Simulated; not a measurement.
**CH6BFSi2: reading failed and doubtful runs**

3 inputs were typed for CH6BFSi2. Each is run as it stands; the log then has to tell whether the result can be used.

Program: an electronic-structure code, Gaussian basis. Level of theory: the settings change from run to run. These are calculated values, not measurements.

## (1) The geometry

The geometry comes from an earlier relaxation with PBE0-D4 in a triple-zeta def2 set; it is a stationary point, not always the lowest conformer.

SMILES `FB[SiH]1C[SiH2]1`, 11 atoms, charge 0, spin multiplicity 1.

Atoms are counted from 1 here; the program's logs count them from 0.

Bond lengths: F1–B2 1.326 Å, B2–Si3 1.994 Å, B2–H6 1.201 Å, Si3–C4 1.910 Å, Si3–Si5 2.275 Å, Si3–H7 1.482 Å, C4–Si5 1.877 Å, C4–H8 1.087 Å, C4–H9 1.088 Å, Si5–H10 1.480 Å, Si5–H11 1.481 Å. Angles: F1–B2–Si3 118.8°, F1–B2–H6 116.9°, Si3–B2–H6 124.2°, B2–Si3–C4 118.0°, B2–Si3–Si5 113.5°, B2–Si3–H7 120.2°, C4–Si3–Si5 52.4°, C4–Si3–H7 116.4°, Si5–Si3–H7 118.1°, Si3–C4–Si5 73.8°, Si3–C4–H8 115.5°, Si3–C4–H9 116.0°, Si5–C4–H8 118.0°, Si5–C4–H9 116.8°, H8–C4–H9 111.9°, Si3–Si5–C4 53.7°, Si3–Si5–H10 121.0°, Si3–Si5–H11 121.1° and more.

## (2) Attempt 1

File in.yaml:

```yaml
crystal:
  periodic: [false, false, false]
  atoms:
    - {symbol: F, position_ang: [-3.733214, 3.140321, 1.064511]}
    - {symbol: B, position_ang: [-1.292920, 3.667757, 1.281691]}
    - {symbol: Si, position_ang: [1.208098, 0.869923, 0.944833]}
    - {symbol: C, position_ang: [-0.039883, -2.514602, 0.824060]}
    - {symbol: Si, position_ang: [0.591951, -1.573209, -2.537788]}
    - {symbol: H, position_ang: [-0.735273, 5.853015, 1.543056]}
    - {symbol: H, position_ang: [3.827564, 1.198447, 1.882050]}
    - {symbol: H, position_ang: [-1.995648, -2.759292, 1.405417]}
    - {symbol: H, position_ang: [1.185770, -3.955512, 1.627499]}
    - {symbol: H, position_ang: [-1.628958, -1.184692, -4.193422]}
    - {symbol: H, position_ang: [2.735911, -2.850058, -3.803544]}
basis:
  gaussian: {orbitals: def2-TZVP}
hamiltonian: {xc: {name: RPBE}, dispersion: d3bjatm}
scf: {lower_state_search: full}
```

Run with:

```sh
$ dft run in.yaml --threads 4 --pin off --events-out ev --progress --plain --max-ram 10444MiB
```

Standard output:

```text
Functional definition: RPBE
  name "RPBE"
  cite "Hammer, Hansen & Nørskov, Phys. Rev. B 59, 7413 (1999) doi:10.1103/PhysRevB.59.7413"
  cite "Perdew, Burke & Ernzerhof, Phys. Rev. Lett. 77, 3865 (1996) doi:10.1103/PhysRevLett.77.3865"
  parameter kappa = 0.804
  parameter beta = 0.06672455060314922
  exchange = rpbe_x(kappa = kappa, mu = beta*pi^2/3)
  correlation = pbe_c(beta = beta)
1273 factors; their error is unknown
mean field evaluation 1: about -20231.2028 eV, gradient 6.7e1 eV
mean field evaluation 2: about -19675.6071 eV, gradient 2.4e2 eV
mean field evaluation 4: about -20172.7376 eV, gradient 9.0e1 eV
mean field evaluation 8: about -20243.2137 eV, gradient 3.3e1 eV
mean field evaluation 16: about -20252.1898 eV, gradient 1.3e-4 eV
mean field evaluation 32: about -20231.1803 eV, gradient 7.9e1 eV
mean field evaluation 64: about -20250.7860 eV, gradient 1.2e1 eV
mean field evaluation 96: about -20239.0192 eV, gradient 4.9e1 eV
mean field evaluation 128: about -20251.9561 eV, gradient 6.3e-1 eV
mean field evaluation 160: about -20228.7898 eV, gradient 6.6e1 eV
mean field -20252.18976526 eV, -744.2542464460 hartree, gradient 3.0e-5 eV, S^2 0.000000; 8 other end points of the search recorded, 0 dependent functions left out
reference -20252.18983649 eV, -744.2542490638 hartree; 27, 27 occupied and 176, 176 virtual orbitals, 1273 factors
Total energy: -20252.87983132 eV, -744.2796059061 hartree
```

It took 9 s on 4 threads of Arm Neoverse V2, shared host; peak memory 0.25 GiB.

What is wrong: The run converged, but a converged run isn't a right one. The coordinates are in bohr but typed as ångström. The shortest distance is 2.05 Å (C4–H8), against 1.09 Å in the relaxed molecule. Its energy is no property of the relaxed molecule. To mend it, take the coordinates from the file in ångström.

## (3) Attempt 2

File in.yaml:

```yaml
crystal:
  periodic: [false, false, false]
  atoms:
    - {symbol: F, position_ang: [-1.975531, 1.661785, 0.563315]}
    - {symbol: B, position_ang: [-0.684184, 1.940893, 0.678241]}
    - {symbol: Si, position_ang: [0.639298, 0.460343, 0.499984]}
    - {symbol: C, position_ang: [-0.021105, -1.330670, 0.436074]}
    - {symbol: Si, position_ang: [0.313247, -0.832506, -1.342939]}
    - {symbol: H, position_ang: [-0.389089, 3.097281, 0.816550]}
    - {symbol: H, position_ang: [2.025459, 0.634190, 0.995938]}
    - {symbol: H, position_ang: [-1.056051, -1.460154, 0.743714]}
    - {symbol: H, position_ang: [0.627482, -2.093166, 0.861235]}
    - {symbol: H, position_ang: [-0.862007, -0.626912, -2.219063]}
    - {symbol: H, position_ang: [1.447781, -1.508185, -2.012748]}
basis:
  gaussian: {orbitals: 6-31G}
magnetization: {spin_polarized: true, initial_magnetization: 1}
hamiltonian: {xc: {name: B3LYP5}}
output: {forces: true}
```

Launched as before.

Standard output:

```text
Error: a molecule whose nuclei and cores have a total charge of 54 cannot have a net charge of 0 together with 1 unpaired electrons
```

It took 0.05 s on 4 threads of Arm Neoverse V2, shared host.

Diagnosis: The program refused the input. The number of unpaired electrons doesn't fit the electron count. Fix: make charge and initial_magnetization agree: an even electron count takes an even number of unpaired electrons.

## (4) Attempt 3

File in.yaml:

```yaml
crystal:
  periodic: [false, false, false]
  atoms:
    - {symbol: F, position_ang: [-1.975531, 1.661785, 0.563315]}
    - {symbol: B, position_ang: [-0.684184, 1.940893, 0.678241]}
    - {symbol: Si, position_ang: [0.639298, 0.460343, 0.499984]}
    - {symbol: D, position_ang: [-0.021105, -1.330670, 0.436074]}
    - {symbol: Si, position_ang: [0.313247, -0.832506, -1.342939]}
    - {symbol: H, position_ang: [-0.389089, 3.097281, 0.816550]}
    - {symbol: H, position_ang: [2.025459, 0.634190, 0.995938]}
    - {symbol: H, position_ang: [-1.056051, -1.460154, 0.743714]}
    - {symbol: H, position_ang: [0.627482, -2.093166, 0.861235]}
    - {symbol: H, position_ang: [-0.862007, -0.626912, -2.219063]}
    - {symbol: H, position_ang: [1.447781, -1.508185, -2.012748]}
basis:
  gaussian: {orbitals: cc-pVDZ}
total_charge: 1
magnetization: {spin_polarized: true, initial_magnetization: 1}
hamiltonian: {xc: {name: wPBEh}}
```

Same command.

Standard output:

```text
Error: YAML parse error: error: line 7 column 16: `D` is not an element symbol (H … Og, case-exact)
 --> <input>:7:16
  |
5 |     - {symbol: B, position_ang: [-0.684184, 1.940893, 0.678241]}
6 |     - {symbol: Si, position_ang: [0.639298, 0.460343, 0.499984]}
7 |     - {symbol: D, position_ang: [-0.021105, -1.330670, 0.436074]}
  |                ^ `D` is not an element symbol (H … Og, case-exact)
8 |     - {symbol: Si, position_ang: [0.313247, -0.832506, -1.342939]}
9 |     - {symbol: H, position_ang: [-0.389089, 3.097281, 0.816550]}
  |
```

It took 0.05 s on 4 threads of Arm Neoverse V2, shared host.

**Diagnosis.** The program refused the input. An element symbol is wrong. It also asks for charge 1 and multiplicity 2, another species or state than the molecule above. Cure: correct the symbol, and set charge and spin to those of the species named.

## (5) How the tries ended

| attempt | level | ended | cause | time |
| --- | --- | --- | --- | --- |
| 1 | RPBE/def2-TZVP | converged | the coordinates are in bohr but typed as ångström | 9 s |
| 2 | B3LYP5/6-31G | refused | the number of unpaired electrons doesn't fit the electron count | 0.05 s |
| 3 | wPBEh/cc-pVDZ | refused | an element symbol is wrong | 0.05 s |

1 converged, 2 refused. A refusal costs next to no computing time. The dangerous case is the input that converges on a wrong geometry, charge, spin, basis or grid: often only a look at the input shows it.
